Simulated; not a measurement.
# Ta2Cd2O7: a point defect seen from the nuclei (Ga on a Cd site), part 2 of 2

Aim: the field gradients at and around a point defect: Ga on a Cd site in Ta2Cd2O7, cell charge +1. Planned: a single point, then a relaxation.

DFT, PBE, plane-wave PAW, default files, scalar-relativistic. Earlier steps stand in the parts before.

**3. Ions relaxed**

Contents of input.yaml:

```yaml
crystal:
  lattice:
    - [0.0, 5.19, 5.19]
    - [5.19, 0.0, 5.19]
    - [5.19, 5.19, 0.0]
  atoms:
    - { symbol: Ta, position: [0.125, 0.125, 0.125] }
    - { symbol: Ta, position: [0.625, 0.125, 0.125] }
    - { symbol: Ta, position: [0.125, 0.125, 0.625] }
    - { symbol: Ta, position: [0.125, 0.625, 0.125] }
    - { symbol: Ga, position: [0.625, 0.625, 0.625] }
    - { symbol: Cd, position: [0.125, 0.625, 0.625] }
    - { symbol: Cd, position: [0.625, 0.625, 0.125] }
    - { symbol: Cd, position: [0.625, 0.125, 0.625] }
    - { symbol: O, position: [0.5, 0.5, 0.5] }
    - { symbol: O, position: [0.75, 0.75, 0.75] }
    - { symbol: O, position: [0.8, 0.2, 0.2] }
    - { symbol: O, position: [0.45, 0.05, 0.45] }
    - { symbol: O, position: [0.2, 0.8, 0.8] }
    - { symbol: O, position: [0.05, 0.45, 0.05] }
    - { symbol: O, position: [0.2, 0.8, 0.2] }
    - { symbol: O, position: [0.45, 0.45, 0.05] }
    - { symbol: O, position: [0.8, 0.2, 0.8] }
    - { symbol: O, position: [0.05, 0.05, 0.45] }
    - { symbol: O, position: [0.45, 0.05, 0.05] }
    - { symbol: O, position: [0.2, 0.2, 0.8] }
    - { symbol: O, position: [0.05, 0.45, 0.45] }
    - { symbol: O, position: [0.8, 0.8, 0.2] }
total_charge: 1
kpoints:
  mp_grid: { grid: [3, 3, 3] }
scf:
  occupations: { method: fermi_dirac, width: 0.01 }
hamiltonian:
  xc: pbe
  pseudopotentials: { kind: paw }
output:
  forces: true
  stress: true
  populations: true
  efg:
    quadrupole_moments_barn: { Ta: 3.17, Ga: 0.107, O: -0.02558 }
    contact_densities: true
relax:
  f_tol: 0.03
  max_steps: 40
```

Run with:

```
$ dft run input.yaml --threads 1 --pin off --max-ram 2560MiB --backend cpu --events-out ev --progress --plain --runs-dir out
```

What it wrote:

```text
Warning: output.stress: scf.convergence.dr2_threshold = 1e-7 eV (the SCF's general default) is looser than the 2.2e-9 eV advised for a printed stress (1e-10 eV for each atom of the cell: 22). What an SCF threshold leaves in a stress goes as its square root, and in the free energy as the threshold itself, and one threshold admits the most on a small cell: of the crystals measured, under no hybrid functional and no lock of the moments, on runs that ended without the residual-converged pass, on stresses that held no estimate of that error, the worst erred by over 100 MPa in a component at 1e-7 eV an atom and by under 5 at 1e-10. Every solve of this run answers to scf.convergence.dr2_threshold, and the tensor of one is reported: a single SCF on the reported geometry and on this run's grids (its basis.xc_grid and basis.ecutrho_ratio typed), with scf.convergence.dr2_threshold at 2.2e-9 eV or tighter, prints it and tightens no other solve. Else set scf.convergence.dr2_threshold to 2.2e-9 eV or tighter. The threshold is an SCF's pass mark: one that does not reach it within its budget of iterations ends unconverged, or closes short of it on a stop that the run arms, and scf.convergence.dr2_threshold's page says what that costs each kind of run
Warning: RAYON_NUM_THREADS=1 ignored (pool sized by the plan → 1); use --threads N
Cd, Ta: output.efg is read without spin–orbit coupling, which moves field gradients at and beside such atoms by some per cent and up to a factor of two; PAW files take it under magnetization.noncollinear and magnetization.spin_orbit
Engine: dft, aarch64-unknown-linux-gnu
Pseudopotentials: kind: paw
Pseudopotential: Ta, paw, valence charge 13, recommended cutoff 420 eV (normal), Ta.paw
Pseudopotential: Ga, paw, valence charge 13, recommended cutoff 420 eV (normal), Ga.paw
Pseudopotential: Cd, paw, valence charge 20, recommended cutoff 420 eV (normal), Cd.paw
Pseudopotential: O, paw, valence charge 6, recommended cutoff 420 eV (normal), O.paw
Functional definition: PBE
  parameter kappa = 0.804
  parameter beta = 0.06672455060314922
  exchange = pbe_x(kappa = kappa, mu = beta*pi^2/3)
  correlation = pbe_c(beta = beta)
Crystal: 22 atoms, lattice volume = 279.597 Å³
Basis set: ecut = 420 eV, 5577 PW (Γ), exchange–correlation on 100×100×100 points (8 copies of the dense FFT grid, shifted against one another)
Bands: 126, of which v1, the nominal top of the filled ones, is band 104 counted from 1 (103 counted from 0)
Symmetry: 12 space group operations
Space group: R-3m (ITA 166), of the structure as read, at distance tolerance 6.5e-5 Å
k-points: 6 of 27
Non-local potential: Ta, projectors of the file, l = 0: 3, l = 1: 2, l = 2: 2, l = 3: 1
Non-local potential: Ga, projectors of the file, l = 0: 2, l = 1: 2, l = 2: 3, l = 3: 1
Non-local potential: Cd, projectors of the file, l = 0: 3, l = 1: 2, l = 2: 2, l = 3: 1
Non-local potential: O, projectors of the file, l = 0: 2, l = 1: 2, l = 2: 1
PAW form: soft (Blöchl's): semilocal exchange-correlation on the pseudo side does not see the compensation charge
PAW one-centre angular grid: Ta, 590 points (default); XC on 64 Gauss nodes
PAW one-centre angular grid: Ga, 590 points (default); XC on 64 Gauss nodes
PAW one-centre angular grid: Cd, 590 points (default); XC on 64 Gauss nodes
PAW one-centre angular grid: O, 110 points (default); XC on 64 Gauss nodes
Initial density: superposition of atomic densities (neutral atoms scaled as one to the charged cell's electrons: chi_scale 0, normalization atom), corrected by the library's trained network
Initial wavefunctions: pseudopotential atomic-orbital guess
Functional: x = pbe(κ = 0.804, μ = 0.2195149727645171), c = pbe(β = 0.06672455060314922)
SCF iter   1: F=—  HF=-76244.279639 eV  |F-HF|=—  |Δ(HF+E_count)|=         —  Δρ=2.29e-2  dr2=1.32e0  ethr=1.77e-3  ⟨swp⟩=6.0  Hψ=2670  notcnv=0  defer=60
preconditioner: auto → Resta (q_TF=auto, 2.597 Å⁻¹)  ε∞=6.2  [insulator: Δε(μ)=1.295 eV  Ē_g=12.059 eV  σ=0.010 eV  W_gap=1.00  n_scr=64 (ndim 8)  ℏωp=27.4 eV  f_vac=0.045  D(μ)=0.00/eV (n_scr^D=0)  ε∞_Penn≈6.2]
SCF iter   2: F=—  HF=-76243.888735 eV  |F-HF|=—  |Δ(HF+E_count)|=   3.91e-1  Δρ=9.20e-3  dr2=2.54e-1  ethr=6.33e-4  ⟨swp⟩=2.0  Hψ=1255  notcnv=0  defer=84
SCF iter   3: F=—  HF=-76243.820317 eV  |F-HF|=—  |Δ(HF+E_count)|=   6.84e-2  Δρ=5.02e-3  dr2=8.53e-2  ethr=1.22e-4  ⟨swp⟩=2.2  Hψ=1120  notcnv=0  defer=84
SCF iter   4: F=—  HF=-76243.803348 eV  |F-HF|=—  |Δ(HF+E_count)|=   1.70e-2  Δρ=2.13e-3  dr2=1.50e-2  ethr=4.10e-5  ⟨swp⟩=2.0  Hψ=1324  notcnv=0  defer=84
SCF iter   5: F=—  HF=-76243.800382 eV  |F-HF|=—  |Δ(HF+E_count)|=   2.97e-3  Δρ=8.54e-4  dr2=2.34e-3  ethr=7.21e-6  ⟨swp⟩=2.0  Hψ=1129  notcnv=0  defer=84
SCF iter   6: F=—  HF=-76243.800111 eV  |F-HF|=—  |Δ(HF+E_count)|=   2.70e-4  Δρ=3.60e-4  dr2=4.76e-4  ethr=1.13e-6  ⟨swp⟩=2.0  Hψ=1085  notcnv=0  defer=84
SCF iter   7: F=—  HF=-76243.800164 eV  |F-HF|=—  |Δ(HF+E_count)|=   5.27e-5  Δρ=1.10e-4  dr2=3.82e-5  ethr=2.29e-7  ⟨swp⟩=2.0  Hψ=1076  notcnv=0  defer=84
SCF iter   8: F=-76243.800202 eV  HF=-76243.800205 eV  |F-HF|=3.57e-6  |Δ(HF+E_count)|=   4.12e-5  Δρ=5.47e-5  dr2=7.57e-6  ethr=1.08e-8  ⟨swp⟩=4.0  Hψ=2284  notcnv=0
SCF 1 converged in 8 iterations: F = -76243.800202 eV  dr2 = 7.57e-6
relax step   1: F+E_penalty+E_count = -76243.80020168 eV  Δ(F+E_penalty+E_count) = +0.000e0 eV  max|allowed force component| = 1.237e0 eV/Å  Δτ_max = 0.0000 Å  (8 SCF iters, dr2 threshold 2.25e-5 eV, accepted)
[... 11 lines left out ...]
relax step   2: F+E_penalty+E_count = -76244.63219279 eV  Δ(F+E_penalty+E_count) = -8.320e-1 eV  max|allowed force component| = 7.713e-1 eV/Å  Δτ_max = 0.1882 Å  (6 SCF iters, dr2 threshold 9.57e-5 eV, accepted)
[... 8 lines left out ...]
relax step   3: F+E_penalty+E_count = -76244.92301808 eV  Δ(F+E_penalty+E_count) = -2.908e-1 eV  max|allowed force component| = 2.930e-1 eV/Å  Δτ_max = 0.1947 Å  (6 SCF iters, dr2 threshold 3.72e-5 eV, accepted)
[... 8 lines left out ...]
relax step   4: F+E_penalty+E_count = -76244.96511943 eV  Δ(F+E_penalty+E_count) = -4.210e-2 eV  max|allowed force component| = 8.268e-2 eV/Å  Δτ_max = 0.0282 Å  (6 SCF iters, dr2 threshold 1.24e-5 eV, accepted)
[... 9 lines left out ...]
relax step   5: F+E_penalty+E_count = -76244.96763587 eV  Δ(F+E_penalty+E_count) = -2.516e-3 eV  max|allowed force component| = 1.924e-2 eV/Å  Δτ_max = 0.0112 Å  (7 SCF iters, accepted)
NSCF: frozen V_eff on 6 k-points
the band table was solved once a step of the walk had ended and its energy, with any forces and stress, was formed, with the checks that follow a solve (3454 applications of the Hamiltonian). They found nothing against the state; the energy, forces and stress were not computed again (output.eigenvalues in the input reference)
SCF converged after 7 iterations
Free energy (F): -76244.967636 eV
Harris-Foulkes:  -76244.967636 eV  (|F-HF|=1.56e-8)
Internal energy: -76244.967636 eV  (E = F + TS)
E sigma→0 (E₀):  -76244.967636 eV
Fermi energy:    9.864586 eV
--- Per-component energies (eV) ---
  E_band       = -2111.115711
  E_kinetic    = 5512.639334
  E_local      = -19000.747634  (includes V_loc(G=0)·N_el)
  E_nonlocal   = 1264.439662
  E_hartree    = 7975.080603
  E_xc         = -2485.548268
  E_vxc        = -2829.819149  (∫ρ·V_xc dr)
  E_paw        = -50052.419205  (= ΣΔE_a)
  E_vpaw       = -3007.818700  (= ΣTr[D̂ρ^β])
  E_aug_tail   = 0.034168  (compensation charges beyond the density's cutoff)
  E_ewald      = -19458.446296
  E_smearing   = -0.000000  (= −TS)
  E_closure    = 0.000000  (closes the sum)
  E_deformation_potential = 17.407776  (in the stress; not in F)
  Σ components = -76244.967636   (vs F -76244.967636, Δ=0.00e0)
--- Forces (eV/Å), atoms counted from 1 ---
  atom   1  Ta     0.00000000    -0.00000000     0.00000000
  atom   2  Ta    -0.00000000    -0.00000000     0.00000000
  atom   3  Ta    -0.00000000     0.00000000     0.00000000
  atom   4  Ta    -0.00000000    -0.00000000     0.00000000
  atom   5  Ga    -0.00000000     0.00000000    -0.00000000
  atom   6  Cd     0.00000000    -0.00000000     0.00000000
  atom   7  Cd     0.00000000     0.00000000     0.00000000
  atom   8  Cd     0.00000000    -0.00000000    -0.00000000
  atom   9  O     -0.00072766    -0.00072766    -0.00072766
  atom  10  O      0.00072766     0.00072766     0.00072766
  atom  11  O     -0.00640697     0.01924368     0.01924368
  atom  12  O      0.00603647     0.00851234     0.00603647
  atom  13  O     -0.00851234    -0.00603647    -0.00603647
  atom  14  O     -0.01924368     0.00640697    -0.01924368
  atom  15  O      0.01924368    -0.00640697     0.01924368
  atom  16  O      0.00603647     0.00603647     0.00851234
  atom  17  O     -0.00603647    -0.00851234    -0.00603647
  atom  18  O     -0.01924368    -0.01924368     0.00640697
  atom  19  O      0.00640697    -0.01924368    -0.01924368
  atom  20  O      0.01924368     0.01924368    -0.00640697
  atom  21  O      0.00851234     0.00603647     0.00603647
  atom  22  O     -0.00603647    -0.00603647    -0.00851234
  max |Σ_I F_I| component: 4.34e-18 eV/Å
--- Stress (GPa, compression-positive) ---
        2.249159      -0.930967      -0.930967
       -0.930967       2.249159      -0.930967
       -0.930967      -0.930967       2.249159
  P = ⅓ Tr σ = 2.2492 GPa (22.492 kbar)
--- PAW observables at the nuclei: V_zz in 10²¹ V/m², potentials from the cell's mean, atoms counted from 1 ---
  atom   1  Ta V_zz =   +18.200884   η = 0.0000   by run symmetry: allowed   C_q = +1395.1025 MHz
            electrostatic potential = -14487.986891 V   contact ρ = 8154545.882283 e/Å³
  atom   2  Ta V_zz =   +12.897770   η = 0.6867   by run symmetry: allowed   C_q = +988.6174 MHz
            electrostatic potential = -14488.235134 V   contact ρ = 8154549.846647 e/Å³
  atom   3  Ta V_zz =   +12.897770   η = 0.6867   by run symmetry: allowed   C_q = +988.6174 MHz
            electrostatic potential = -14488.235134 V   contact ρ = 8154549.846647 e/Å³
  atom   4  Ta V_zz =   +12.897770   η = 0.6867   by run symmetry: allowed   C_q = +988.6174 MHz
            electrostatic potential = -14488.235134 V   contact ρ = 8154549.846647 e/Å³
  atom   5  Ga V_zz =   -21.590708   η = 0.0000   by run symmetry: allowed   C_q = -55.8605 MHz
            electrostatic potential = -4133.750217 V   contact ρ = 187398.598057 e/Å³
  atom   6  Cd V_zz =    -6.649695   η = 0.5187   by run symmetry: allowed
            electrostatic potential = -7708.692580 V   contact ρ = 1035842.263717 e/Å³
  atom   7  Cd V_zz =    -6.649695   η = 0.5187   by run symmetry: allowed
            electrostatic potential = -7708.692580 V   contact ρ = 1035842.263717 e/Å³
  atom   8  Cd V_zz =    -6.649695   η = 0.5187   by run symmetry: allowed
            electrostatic potential = -7708.692580 V   contact ρ = 1035842.263717 e/Å³
  atom   9  O  V_zz =    +9.701100   η = 0.0000   by run symmetry: allowed   C_q = -6.0003 MHz
            electrostatic potential = -626.475684 V   contact ρ = 2158.904893 e/Å³
  atom  10  O  V_zz =    +9.701100   η = 0.0000   by run symmetry: allowed   C_q = -6.0003 MHz
            electrostatic potential = -626.475684 V   contact ρ = 2158.904893 e/Å³
  atom  11  O  V_zz =    +1.384800   η = 0.5052   by run symmetry: allowed   C_q = -0.8565 MHz
            electrostatic potential = -627.085987 V   contact ρ = 2157.289029 e/Å³
  atom  12  O  V_zz =    +0.752714   η = 0.4722   by run symmetry: allowed   C_q = -0.4656 MHz
            electrostatic potential = -627.173812 V   contact ρ = 2157.368094 e/Å³
  atom  13  O  V_zz =    +0.752714   η = 0.4722   by run symmetry: allowed   C_q = -0.4656 MHz
            electrostatic potential = -627.173812 V   contact ρ = 2157.368094 e/Å³
  atom  14  O  V_zz =    +1.384800   η = 0.5052   by run symmetry: allowed   C_q = -0.8565 MHz
            electrostatic potential = -627.085987 V   contact ρ = 2157.289029 e/Å³
  atom  15  O  V_zz =    +1.384800   η = 0.5052   by run symmetry: allowed   C_q = -0.8565 MHz
            electrostatic potential = -627.085987 V   contact ρ = 2157.289029 e/Å³
  atom  16  O  V_zz =    +0.752714   η = 0.4722   by run symmetry: allowed   C_q = -0.4656 MHz
            electrostatic potential = -627.173812 V   contact ρ = 2157.368094 e/Å³
  atom  17  O  V_zz =    +0.752714   η = 0.4722   by run symmetry: allowed   C_q = -0.4656 MHz
            electrostatic potential = -627.173812 V   contact ρ = 2157.368094 e/Å³
  atom  18  O  V_zz =    +1.384800   η = 0.5052   by run symmetry: allowed   C_q = -0.8565 MHz
            electrostatic potential = -627.085987 V   contact ρ = 2157.289029 e/Å³
  atom  19  O  V_zz =    +1.384800   η = 0.5052   by run symmetry: allowed   C_q = -0.8565 MHz
            electrostatic potential = -627.085987 V   contact ρ = 2157.289029 e/Å³
  atom  20  O  V_zz =    +1.384800   η = 0.5052   by run symmetry: allowed   C_q = -0.8565 MHz
            electrostatic potential = -627.085987 V   contact ρ = 2157.289029 e/Å³
  atom  21  O  V_zz =    +0.752714   η = 0.4722   by run symmetry: allowed   C_q = -0.4656 MHz
            electrostatic potential = -627.173812 V   contact ρ = 2157.368094 e/Å³
  atom  22  O  V_zz =    +0.752714   η = 0.4722   by run symmetry: allowed   C_q = -0.4656 MHz
            electrostatic potential = -627.173812 V   contact ρ = 2157.368094 e/Å³
--- Band table (eV; the first three rows and the last of 6) ---
[... 4 lines left out ...]
--- Relaxed structure (5 steps of the walk, 5 accepted, 0 SCFs on fresh bases) ---
  F+E_penalty+E_count = -76244.96763587 eV   max|allowed force component| = 1.924e-2 eV/Å
  atoms:
    - { symbol: Ta, position: [0.125, 0.125, 0.125] }
    - { symbol: Ta, position: [0.625, 0.125, 0.125] }
    - { symbol: Ta, position: [0.125, 0.125, 0.625] }
    - { symbol: Ta, position: [0.125, 0.625, 0.125] }
    - { symbol: Ga, position: [0.625, 0.625, 0.625] }
    - { symbol: Cd, position: [0.125, 0.625, 0.625] }
    - { symbol: Cd, position: [0.625, 0.625, 0.125] }
    - { symbol: Cd, position: [0.625, 0.125, 0.625] }
    - { symbol: O, position: [0.5206852870024873, 0.5206852870024873, 0.5206852870024873] }
    - { symbol: O, position: [0.7293147129975126, 0.7293147129975126, 0.7293147129975126] }
    - { symbol: O, position: [0.8014414579362585, 0.19860953481233645, 0.19860953481233645] }
    - { symbol: O, position: [0.4440763642171463, 0.05149833329037379, 0.44407636421714625] }
    - { symbol: O, position: [0.1985016667096262, 0.8059236357828536, 0.8059236357828536] }
    - { symbol: O, position: [0.05139046518766344, 0.4485585420637416, 0.05139046518766341] }
    - { symbol: O, position: [0.19860953481233645, 0.8014414579362585, 0.19860953481233645] }
    - { symbol: O, position: [0.4440763642171463, 0.4440763642171463, 0.05149833329037379] }
    - { symbol: O, position: [0.8059236357828536, 0.1985016667096262, 0.8059236357828536] }
    - { symbol: O, position: [0.05139046518766344, 0.05139046518766344, 0.4485585420637416] }
    - { symbol: O, position: [0.4485585420637416, 0.05139046518766344, 0.05139046518766341] }
    - { symbol: O, position: [0.19860953481233648, 0.19860953481233648, 0.8014414579362585] }
    - { symbol: O, position: [0.05149833329037379, 0.4440763642171463, 0.44407636421714625] }
    - { symbol: O, position: [0.8059236357828536, 0.8059236357828536, 0.1985016667096262] }
--- Löwdin populations: 22 sites ---
  site symbol       q [e]
     0     Ta     11.2509
     1     Ta     11.2492
     2     Ta     11.2492
     3     Ta     11.2492
     4     Ga     12.0268
     5     Cd     18.4972
     6     Cd     18.4972
     7     Cd     18.4972
     8      O      6.8567
     9      O      6.8567
    10      O      6.7693
    11      O      6.7052
    12      O      6.7052
    13      O      6.7693
    14      O      6.7693
    15      O      6.7052
    16      O      6.7052
    17      O      6.7693
    18      O      6.7693
    19      O      6.7693
    20      O      6.7052
    21      O      6.7052
  spilling = 0.004435 (of n_electrons = 208.000000)
```

Wall time 1.7 min (1 thread of an Arm CPU, shared host); peak memory 0.74 GiB.

Relaxation path:

```tsv
step	energy change (eV)	largest force component (eV/Å)
1	0.0000	1.237
2	-0.8320	0.771
3	-1.1228	0.293
4	-1.1649	0.083
5	-1.1674	0.019
```

Atom 10 and its like (O) moved farthest, 0.372 Å; the mean move was 0.057 Å.

At the end: gap on the mesh 1.56 eV, largest force 0.028 eV/Å, pressure 2.2 GPa.

Beside the values of step 2 (V_zz in 10²¹ V/m²):

```tsv
site	atoms	V_zz, PBE	V_zz, PBE relaxed	η, PBE	η, PBE relaxed
Ga	5	-9.00	-21.6	0.00	0.00
O9	9, 10	9.35	9.70	0.00	0.00
O12	12, 13, 16, …	2.01	0.75	0.33	0.47
Ta2	2, 3, 4	19.74	12.90	0.09	0.69
Cd	6, 7, 8	-11.93	-6.65	0.12	0.52
O11	11, 14, 15, …	1.28	1.38	0.75	0.51
Ta1	1	19.62	18.20	0.00	0.00
```

The printed gradients, by site:

```tsv
site	atoms	distance from the defect (Å)	V_zz (10²¹ V/m²)	η	C_Q (MHz)
Ga	5	0.00	-21.6	0.00	-55.9 (⁷¹Ga)
O9	9, 10	1.88	9.70	0.00	-6.00 (¹⁷O)
O12	12, 13, 16, 17, …	2.60	0.75	0.47	-0.466 (¹⁷O)
Ta2	2, 3, 4	3.67	12.90	0.69	989 (¹⁸¹Ta)
Cd	6, 7, 8	3.67	-6.65	0.52	–
O11	11, 14, 15, 18, …	4.17	1.38	0.51	-0.857 (¹⁷O)
Ta1	1	5.19	18.20	0.00	1395 (¹⁸¹Ta)
```

Direction of the V_zz axis (Cartesian unit vector):

```tsv
site	atom	x	y	z
Ta1	1	0.58	0.58	0.58
Ta2	2	-0.43	0.64	0.64
Ga	5	0.58	0.58	0.58
Cd	6	-0.27	0.68	0.68
O9	9	0.58	0.58	0.58
O11	11	0.99	-0.10	-0.10
O12	12	-0.18	0.97	-0.18
```

The sizes of the gradients above 0.15 moved by 35 % in the median, over a factor of two at the site that moves most (small gradients counted from 0.15; Ga, -9.00 to -21.6).

**4. Spectra that follow from step 3**

¹⁷O (I = 5/2, Q = -25.58 mb) in zero field: pure quadrupole lines, for atoms at rest. Strengths are squared matrix elements for a powder, against the strongest line of the same site.

```tsv
site	count	line (MHz)	strength
O9	2	0.900	1.00
O9	2	1.80	0.63
O12	6	0.085	1.00
O12	6	0.134	0.74
O12	6	0.219	0.03
O11	6	0.160	1.00
O11	6	0.246	0.76
O11	6	0.406	0.03
```

**5. Outcome**

What follows sums up all 2 parts.

```
                            quantity                                                                                                                         value
                      state (step 3)                                                           gap on the mesh 1.56 eV, largest force 0.028 eV/Å, pressure 2.2 GPa
    V_zz by site, step 3 (10²¹ V/m²)                                                         Ga -21.6, O9 9.70, O12 0.75, Ta2 12.90, Cd -6.65, O11 1.38, Ta1 18.20
         largest C_Q in size, step 3                                                                                                        1395 MHz, ¹⁸¹Ta at Ta1
step 3 (ions relaxed) against step 2  35 % in the median, over a factor of two at the site that moves most (small gradients counted from 0.15; Ga, -9.00 to -21.6)
```

What this shows: The largest gradient sits at Ga (2 O at 1.88 Å, angle 180°; also 6 O at 2.60 Å). The runs allow no spin. The relaxation kept the symmetry R-3m, so a distorted place of lower energy may have been missed. Moves of at most 0.37 Å on relaxation changed gradients by over a factor of two at the worst site (35 % in the median) (gradients over 0.15 counted), so at some sites the starting positions were a poor guide. The highest ¹⁷O quadrupole line lies at 1.80 MHz, for nuclei at rest; thermal motion mostly lowers such lines a little. The defect repeats with the cell of 22 atoms, so it feels its images: sites between two images don't show the values beside a lone defect, and zeros or small values of η there can come from the images' arrangement. The relaxation keeps the site symmetry -3m of the start, so the impurity can't leave its site, and an angle of 180° at it is imposed, not found; a start off the site could end lower. A uniform background compensates the cell's charge. In separate tests V_zz from these PAW files lay typically within 2 to 3 % of all-electron values, with misses above 10 % on Ta. The gap, too, lacks spin–orbit coupling.

The gaps are Kohn-Sham values of a semilocal functional, not quasiparticle or optical gaps. Such gaps usually fall short of the measured ones.
